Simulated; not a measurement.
**CO on a Si(100) slab cut from the P6_3/mmc phase: a line through an energy map**

Aim: follow the energy of CO on a Si(100) slab cut from the P6_3/mmc phase (16 atoms of substrate and one adsorbate in a 2 × 1 cell) along one coordinate, tilt of the C17-O18 axis from the surface normal, with the other held at azimuth of the C17-O18 axis from the first surface vector = 180°.

Program: an electronic-structure code. Level of theory: DFT PBE, scalar-relativistic, plane waves, PAW. These are calculated values, not measurements.

43 further runs of the same task are left out: 43 set aside as unsound or not needed. Runs told in other sessions of the task aren't counted.

## 1. The system as given

The structure is triclinic, space group P1 (No. 1). Conventional cell: a = 6.365 Å, b = 7.702 Å, c = 22.253 Å, α = 90.00°, β = 90.00°, γ = 90.00°. Around Si (site symmetry 1) lie 3 Si at 2.36 to 2.38 Å. Si (site symmetry 1) has 4 Si at 2.36 to 2.38 Å in its first shell of neighbours. Only part of the 18 independent sites is listed.

Coordinates:

```xyz
18
Lattice="7.7022 0.0000 0.0000 0.0000 6.3647 0.0000 0.0000 0.0000 22.2525" Properties=species:S:1:pos:R:3 pbc="T T T"
Si    0.0000    5.9641    4.0000
Si    3.8511    5.9641    4.0000
Si    0.0000    3.5829    4.0000
Si    3.8511    3.5829    4.0000
Si    1.9255    2.7818    5.1117
Si    5.7766    2.7818    5.1117
Si    1.9255    0.4005    5.1117
Si    5.7766    0.4005    5.1117
Si    1.9255    5.9402    7.3491
Si    5.7766    5.9402    7.3491
Si    1.9255    3.6068    7.3491
Si    5.7766    3.6068    7.3491
Si    0.0000    2.7113    8.2525
Si    3.8511    2.7113    8.2525
Si    0.0000    0.4710    8.2525
Si    3.8511    0.4710    8.2525
C     1.2837    1.9645    9.4425
O     0.9835    1.9645   10.5630
```

This is the geometry of the first run shown, built on a cell relaxed beforehand with the same method.

## 2. What is varied

Atoms count from 1 in the order of the input.

CO stands on one site of a rigid substrate at a fixed height and bond length while its axis is turned; the height is held at 1.19 Å.

- tilt of the C17-O18 axis from the surface normal: 7 values from 0 to 90 °
- azimuth of the C17-O18 axis from the first surface vector: 12 values from 0 to 330 °, periodic

Nothing else is relaxed. Points are written as (first, second).

## 3. Grid point (15°, 180°)

The cell repeats along c, and a dipole correction in the vacuum removes the field between the copies.

File input.yaml:

```yaml
crystal:
  lattice:
    - [7.7021643583, 0.0, 0.0]
    - [0.0, 6.3646812258, 0.0]
    - [0.0, 0.0, 22.2525434812]
  atoms:
    - { symbol: Si, position: [0.0, 0.9370679252, 0.1797547325] }
    - { symbol: Si, position: [0.5, 0.9370679252, 0.1797547325] }
    - { symbol: Si, position: [0.0, 0.5629320748, 0.1797547325] }
    - { symbol: Si, position: [0.5, 0.5629320748, 0.1797547325] }
    - { symbol: Si, position: [0.25, 0.4370679252, 0.2297135908] }
    - { symbol: Si, position: [0.75, 0.4370679252, 0.2297135908] }
    - { symbol: Si, position: [0.25, 0.0629320748, 0.2297135908] }
    - { symbol: Si, position: [0.75, 0.0629320748, 0.2297135908] }
    - { symbol: Si, position: [0.25, 0.9333044677, 0.3302593496] }
    - { symbol: Si, position: [0.75, 0.9333044677, 0.3302593496] }
    - { symbol: Si, position: [0.25, 0.5666955323, 0.3302593496] }
    - { symbol: Si, position: [0.75, 0.5666955323, 0.3302593496] }
    - { symbol: Si, position: [0.0, 0.425990753, 0.3708584364] }
    - { symbol: Si, position: [0.5, 0.425990753, 0.3708584364] }
    - { symbol: Si, position: [0.0, 0.074009247, 0.3708584364] }
    - { symbol: Si, position: [0.5, 0.074009247, 0.3708584364] }
    - { symbol: C, position: [0.1666666667, 0.3086635843, 0.4243354693] }
    - { symbol: O, position: [0.1276867023, 0.3086635843, 0.4746880935] }
basis:
  ecutwfc: 420
kpoints:
  mp_grid: { grid: [4, 4, 1] }
hamiltonian:
  xc: pbe
  pseudopotentials: { kind: paw, paw: { folder: soft_1 } }
scf:
  occupations: { method: gaussian, width: 0.05 }
output:
  forces: true
  eigenvalues: true
efield:
  axis: 3
  dipole_correction: true
  ramp_width: 0.04
```

Started as:

```bash
$ dft run input.yaml --threads 1 --pin off --max-ram 3072MiB --backend cpu --events-out ev --progress --plain --runs-dir out
```

What it wrote, cut to the lines that bear on the results:

```text
Warning: RAYON_NUM_THREADS=1 ignored (pool sized by the plan → 1); use --threads N
[...]
Pseudopotentials: kind: paw
Pseudopotential: Si, paw, valence charge 4, recommended cutoff 420 eV (normal), <dir>
Pseudopotential: C, paw, valence charge 4, recommended cutoff 420 eV (normal), <dir>
Pseudopotential: O, paw, valence charge 6, recommended cutoff 420 eV (normal), <dir>
Functional definition: PBE
[...]
Crystal: 18 atoms, lattice volume = 1090.860 Å³
Basis set: ecut = 420 eV, 21327 PW (Γ), exchange–correlation on 108×90×300 points (8 copies of the dense FFT grid, shifted against one another)
Bands: 55, of which v1, the nominal top of the filled ones, is band 37 counted from 1 (36 counted from 0)
Symmetry: 1 space group operations
Space group: P1 (ITA 1), of the structure as read, at distance tolerance 1.0e-4 Å
k-points: 10 of 16 (time reversal used)
[...]
SCF iter   1: F=—  HF=-10983.680370 eV  |F-HF|=—  |Δ(HF+E_count)|=         —  Δρ=3.31e-2  dr2=1.70e1  ethr=3.10e-3  p=-0.000 e·Å  D=-6.52e-9 V/Å  ΔV_dip=0.00 eV  dr2_dipole=1.15e0  V_vac-E_F(+/−)=6.37/6.37 eV  ⟨swp⟩=9.0  Hψ=3477  notcnv=0  defer=31
[...]
SCF iter  11: F=-10980.227026 eV  HF=-10980.227026 eV  |F-HF|=3.65e-8  |Δ(HF+E_count)|=   1.87e-7  Δρ=6.29e-7  dr2=1.23e-8  ethr=1.35e-10  p=-0.040 e·Å  D=-6.65e-3 V/Å  ΔV_dip=0.15 eV  dr2_dipole=5.95e-10  V_vac-E_F(+/−)=4.89/4.75 eV  ⟨swp⟩=22.9  Hψ=4526  notcnv=0
[...]
SCF converged after 11 iterations
Free energy (F): -10980.227026 eV
[...]
E sigma→0 (E₀):  -10980.222564 eV
Entropy (-TS):   -0.008924 eV (-0.496 meV/atom)
Fermi energy:    -1.382445 eV
Dipole field:    D = -0.006641 V/Å  (p = -0.040033 e·Å, saw-weighted, corrected)
Work function:   Φ+ = 4.8931 eV   Φ− = 4.7453 eV
Levels:          The Fermi level and band energies are counted from a zero that moves with the ramp; work functions are not
[...]
--- Forces (eV/Å), atoms counted from 1 ---
  atom   1  Si    -0.00049513    -0.75665956     0.58427153
  atom   2  Si    -0.01802744    -0.52923064     0.55284029
  atom   3  Si     0.02533870     0.79080035     0.62742419
  atom   4  Si     0.02893251     0.53571072     0.57693506
  atom   5  Si     0.10242751     0.05779157    -0.56923319
  atom   6  Si    -0.02132309    -0.04604742    -0.51719324
  atom   7  Si     0.02642699     0.00935247    -0.60842102
  atom   8  Si    -0.01265387     0.05323254    -0.59500485
[...]
--- Band table (eV; the first three rows and the last of 10) ---
[...]
```

It took 64 s on 1 thread of Arm Neoverse V1, shared host; peak memory 1 GiB.

Read from this run: work function 4.89 eV (top face), 4.75 eV (bottom face); dipole along +c -0.040 e·Å per cell.

## 4. Grid point (30°, 180°)

input.yaml: that of step 3 with these lines changed.

```diff
@@ -23,3 +23,3 @@
     - { symbol: C, position: [0.1666666667, 0.3086635843, 0.4243354693] }
-    - { symbol: O, position: [0.1276867023, 0.3086635843, 0.4746880935] }
+    - { symbol: O, position: [0.0913631581, 0.3086635843, 0.4694803971] }
 basis:
```

Started as:

```bash
$ dft run input.yaml --threads 1 --pin off --max-ram 3072MiB --backend cpu --events-out ev --progress --plain --runs-dir out
```

What it wrote, cut to the lines that bear on the results:

```text
Warning: RAYON_NUM_THREADS=1 ignored (pool sized by the plan → 1); use --threads N
[...]
[... 5 set-up lines as earlier in the session ...]
[...]
Crystal: 18 atoms, lattice volume = 1090.860 Å³
Basis set: ecut = 420 eV, 21327 PW (Γ), exchange–correlation on 108×90×300 points (8 copies of the dense FFT grid, shifted against one another)
Bands: 55, of which v1, the nominal top of the filled ones, is band 37 counted from 1 (36 counted from 0)
[... 2 set-up lines as earlier in the session ...]
k-points: 10 of 16 (time reversal used)
[...]
SCF converged after 10 iterations
Free energy (F): -10979.689385 eV
[...]
E sigma→0 (E₀):  -10979.685058 eV
Entropy (-TS):   -0.008653 eV (-0.481 meV/atom)
Fermi energy:    -1.292023 eV
Dipole field:    D = 0.001993 V/Å  (p = 0.012014 e·Å, saw-weighted, corrected)
Work function:   Φ+ = 4.6955 eV   Φ− = 4.7398 eV
Levels:          The Fermi level and band energies are counted from a zero that moves with the ramp; work functions are not
[...]
--- Forces (eV/Å), atoms counted from 1 ---
  atom   1  Si    -0.00169512    -0.74722090     0.57755395
  atom   2  Si     0.01175251    -0.52638011     0.58775081
  atom   3  Si     0.01506021     0.77696376     0.60012101
  atom   4  Si     0.01591956     0.51353819     0.53014624
  atom   5  Si     0.04917115     0.04029503    -0.55097848
  atom   6  Si     0.02113469    -0.04288501    -0.51045444
  atom   7  Si     0.01908642     0.00809962    -0.58960518
  atom   8  Si    -0.01212545     0.05393156    -0.60846115
[...]
--- Band table (eV; the first three rows and the last of 10) ---
[...]
```

It took 62 s on 1 thread of Arm Neoverse V1, shared host; peak memory 1 GiB.

Read from this run: work function 4.70 eV (top face), 4.74 eV (bottom face); dipole along +c 0.012 e·Å per cell.

## 5. Grid point (45°, 180°)

input.yaml: that of step 4 with these lines changed.

```diff
@@ -23,3 +23,3 @@
     - { symbol: C, position: [0.1666666667, 0.3086635843, 0.4243354693] }
-    - { symbol: O, position: [0.0913631581, 0.3086635843, 0.4694803971] }
+    - { symbol: O, position: [0.0601714235, 0.3086635843, 0.4611961485] }
 basis:
```

Started as:

```bash
$ dft run input.yaml --threads 1 --pin off --max-ram 3072MiB --backend cpu --events-out ev --progress --plain --runs-dir out
```

What it wrote, cut to the lines that bear on the results:

```text
Warning: RAYON_NUM_THREADS=1 ignored (pool sized by the plan → 1); use --threads N
[...]
[... 5 set-up lines as earlier in the session ...]
[...]
Crystal: 18 atoms, lattice volume = 1090.860 Å³
Basis set: ecut = 420 eV, 21327 PW (Γ), exchange–correlation on 108×90×300 points (8 copies of the dense FFT grid, shifted against one another)
Bands: 55, of which v1, the nominal top of the filled ones, is band 37 counted from 1 (36 counted from 0)
[... 2 set-up lines as earlier in the session ...]
k-points: 10 of 16 (time reversal used)
[...]
SCF converged after 11 iterations
Free energy (F): -10978.947017 eV
[...]
E sigma→0 (E₀):  -10978.942219 eV
Entropy (-TS):   -0.009597 eV (-0.533 meV/atom)
Fermi energy:    -1.168620 eV
Dipole field:    D = 0.014689 V/Å  (p = 0.088552 e·Å, saw-weighted, corrected)
Work function:   Φ+ = 4.4153 eV   Φ− = 4.7421 eV
Levels:          The Fermi level and band energies are counted from a zero that moves with the ramp; work functions are not
[...]
--- Forces (eV/Å), atoms counted from 1 ---
  atom   1  Si    -0.01770954    -0.74446639     0.55701982
  atom   2  Si     0.04515796    -0.49334803     0.62568217
  atom   3  Si     0.00134505     0.77497737     0.57460863
  atom   4  Si     0.01343462     0.45665952     0.46452085
  atom   5  Si    -0.01591468     0.02017088    -0.48572713
  atom   6  Si     0.06838763    -0.04124146    -0.50314365
  atom   7  Si     0.01240991     0.02091786    -0.57795382
  atom   8  Si    -0.01041153     0.02942798    -0.60824634
[...]
--- Band table (eV; the first three rows and the last of 10) ---
[...]
```

It took 66 s on 1 thread of Arm Neoverse V1, shared host; peak memory 1 GiB.

From the log: work function 4.42 eV (top face), 4.74 eV (bottom face); dipole along +c 0.089 e·Å per cell.

## 6. Grid point (60°, 180°)

input.yaml: that of step 5 with these lines changed.

```diff
@@ -23,3 +23,3 @@
     - { symbol: C, position: [0.1666666667, 0.3086635843, 0.4243354693] }
-    - { symbol: O, position: [0.0601714235, 0.3086635843, 0.4611961485] }
+    - { symbol: O, position: [0.0362371638, 0.3086635843, 0.4503999055] }
 basis:
```

Started as:

```bash
$ dft run input.yaml --threads 1 --pin off --max-ram 3072MiB --backend cpu --events-out ev --progress --plain --runs-dir out
```

What it wrote, cut to the lines that bear on the results:

```text
[...]
SCF converged after 12 iterations
Free energy (F): -10978.032103 eV
[...]
E sigma→0 (E₀):  -10978.024447 eV
Entropy (-TS):   -0.015311 eV (-0.851 meV/atom)
Fermi energy:    -1.076659 eV
Dipole field:    D = 0.025389 V/Å  (p = 0.153060 e·Å, saw-weighted, corrected)
Work function:   Φ+ = 4.1872 eV   Φ− = 4.7522 eV
Levels:          The Fermi level and band energies are counted from a zero that moves with the ramp; work functions are not
[...]
--- Forces (eV/Å), atoms counted from 1 ---
  atom   1  Si    -0.02966569    -0.76065845     0.51608761
  atom   2  Si     0.05778714    -0.48770213     0.65799462
  atom   3  Si    -0.00238622     0.81555756     0.58400979
  atom   4  Si    -0.00387534     0.43003859     0.45096552
  atom   5  Si    -0.04967762    -0.00044794    -0.42956996
  atom   6  Si     0.07374945    -0.04071229    -0.50477188
  atom   7  Si    -0.00950942     0.05125753    -0.58589493
  atom   8  Si    -0.00099173    -0.01025516    -0.57668555
[...]
--- Band table (eV; the first three rows and the last of 10) ---
[...]
```

Run time: 68 s. Hardware: 1 thread of Arm Neoverse V1, shared host; peak memory 1 GiB.

From the log: work function 4.19 eV (top face), 4.75 eV (bottom face); dipole along +c 0.153 e·Å per cell.

## 7. Point (75°, 180°)

input.yaml: that of step 6 with these lines changed.

```diff
@@ -23,3 +23,3 @@
     - { symbol: C, position: [0.1666666667, 0.3086635843, 0.4243354693] }
-    - { symbol: O, position: [0.0362371638, 0.3086635843, 0.4503999055] }
+    - { symbol: O, position: [0.0211914591, 0.3086635843, 0.4378274143] }
 basis:
```

Started as:

```bash
$ dft run input.yaml --threads 1 --pin off --max-ram 3072MiB --backend cpu --events-out ev --progress --plain --runs-dir out
```

What it wrote, cut to the lines that bear on the results:

```text
[...]
SCF converged after 13 iterations
Free energy (F): -10976.577405 eV
[...]
E sigma→0 (E₀):  -10976.568594 eV
Entropy (-TS):   -0.017623 eV (-0.979 meV/atom)
Fermi energy:    -1.038369 eV
Dipole field:    D = 0.031106 V/Å  (p = 0.187520 e·Å, saw-weighted, corrected)
Work function:   Φ+ = 4.0727 eV   Φ− = 4.7649 eV
Levels:          The Fermi level and band energies are counted from a zero that moves with the ramp; work functions are not
[...]
--- Forces (eV/Å), atoms counted from 1 ---
  atom   1  Si    -0.00376268    -0.77162988     0.47272751
  atom   2  Si     0.11227605    -0.47679446     0.68551176
  atom   3  Si     0.00682584     0.82815792     0.59799280
  atom   4  Si    -0.02617791     0.35670061     0.43458263
  atom   5  Si    -0.04626389    -0.00476111    -0.43851396
  atom   6  Si     0.02208045    -0.03859519    -0.51007694
  atom   7  Si    -0.07223042     0.08424472    -0.55398991
  atom   8  Si     0.00222381     0.00286140    -0.52947139
[...]
--- Band table (eV; the first three rows and the last of 10) ---
[...]
```

Run time: 72 s. Hardware: 1 thread of Arm Neoverse V1, shared host; peak memory 1 GiB.

Read from this run: work function 4.07 eV (top face), 4.76 eV (bottom face); dipole along +c 0.188 e·Å per cell.

## 8. Point (90°, 180°)

input.yaml: that of step 7 with these lines changed.

```diff
@@ -23,3 +23,3 @@
     - { symbol: C, position: [0.1666666667, 0.3086635843, 0.4243354693] }
-    - { symbol: O, position: [0.0211914591, 0.3086635843, 0.4378274143] }
+    - { symbol: O, position: [0.0160596495, 0.3086635843, 0.4243354693] }
 basis:
```

Started as:

```bash
$ dft run input.yaml --threads 1 --pin off --max-ram 3072MiB --backend cpu --events-out ev --progress --plain --runs-dir out
```

What it wrote, cut to the lines that bear on the results:

```text
[...]
SCF converged after 14 iterations
Free energy (F): -10973.077479 eV
[...]
E sigma→0 (E₀):  -10973.070682 eV
Entropy (-TS):   -0.013592 eV (-0.755 meV/atom)
Fermi energy:    -1.050722 eV
Dipole field:    D = 0.030378 V/Å  (p = 0.183133 e·Å, saw-weighted, corrected)
Work function:   Φ+ = 4.0903 eV   Φ− = 4.7663 eV
Levels:          The Fermi level and band energies are counted from a zero that moves with the ramp; work functions are not
[...]
--- Forces (eV/Å), atoms counted from 1 ---
  atom   1  Si     0.03143489    -0.76880596     0.52631135
  atom   2  Si     0.16203583    -0.42581908     0.67634420
  atom   3  Si     0.04188199     0.77550290     0.56912270
  atom   4  Si    -0.06718916     0.30487225     0.45562028
  atom   5  Si    -0.02300399     0.05184181    -0.54548216
  atom   6  Si    -0.01380860    -0.02126918    -0.47284832
  atom   7  Si    -0.07204377    -0.00706206    -0.50429795
  atom   8  Si    -0.01964665     0.00995427    -0.49469622
[...]
--- Band table (eV; the first three rows and the last of 10) ---
[...]
```

It took 76 s on 1 thread of Arm Neoverse V1, shared host; peak memory 1 GiB.

From the log: work function 4.09 eV (top face), 4.77 eV (bottom face); dipole along +c 0.183 e·Å per cell.

## 9. The line in numbers

| tilt of the C17-O18 axis from the surface normal (°) | step | energy (eV) | slope (eV per °) | work function of the top face (eV) | dipole moment (e·Å) |
| --- | --- | --- | --- | --- | --- |
| 0 | – | 0.00 | 0.01 | 4.98 | −0.06 |
| 15 | 3 | 0.32 | 0.03 | 4.89 | −0.04 |
| 30 | 4 | 0.85 | 0.04 | 4.70 | 0.01 |
| 45 | 5 | 1.60 | 0.05 | 4.42 | 0.09 |
| 60 | 6 | 2.51 | 0.07 | 4.19 | 0.15 |
| 75 | 7 | 3.97 | 0.14 | 4.07 | 0.19 |
| 90 | 8 | 7.47 | 0.37 | 4.09 | 0.18 |

Energies count from the lowest point of the line. Rows without a step come from runs not printed here or follow by symmetry. Slopes come from the forces (and the stress, where the cell changes), not from differences of energies.

**Reading.** The energy is lowest at the end of the line, 0°, so the minimum along this coordinate may lie outside the range. The highest point computed, at 90°, lies 7.47 eV above the lowest. This is one cut through a surface in two coordinates; the map's lowest point lies off it. Spin polarisation is off in the runs that give these values; a magnetic solution could lie lower. Where forces pass 15 eV/Å atoms stand far too close, the PAW spheres overlap strongly and those numbers are rough.
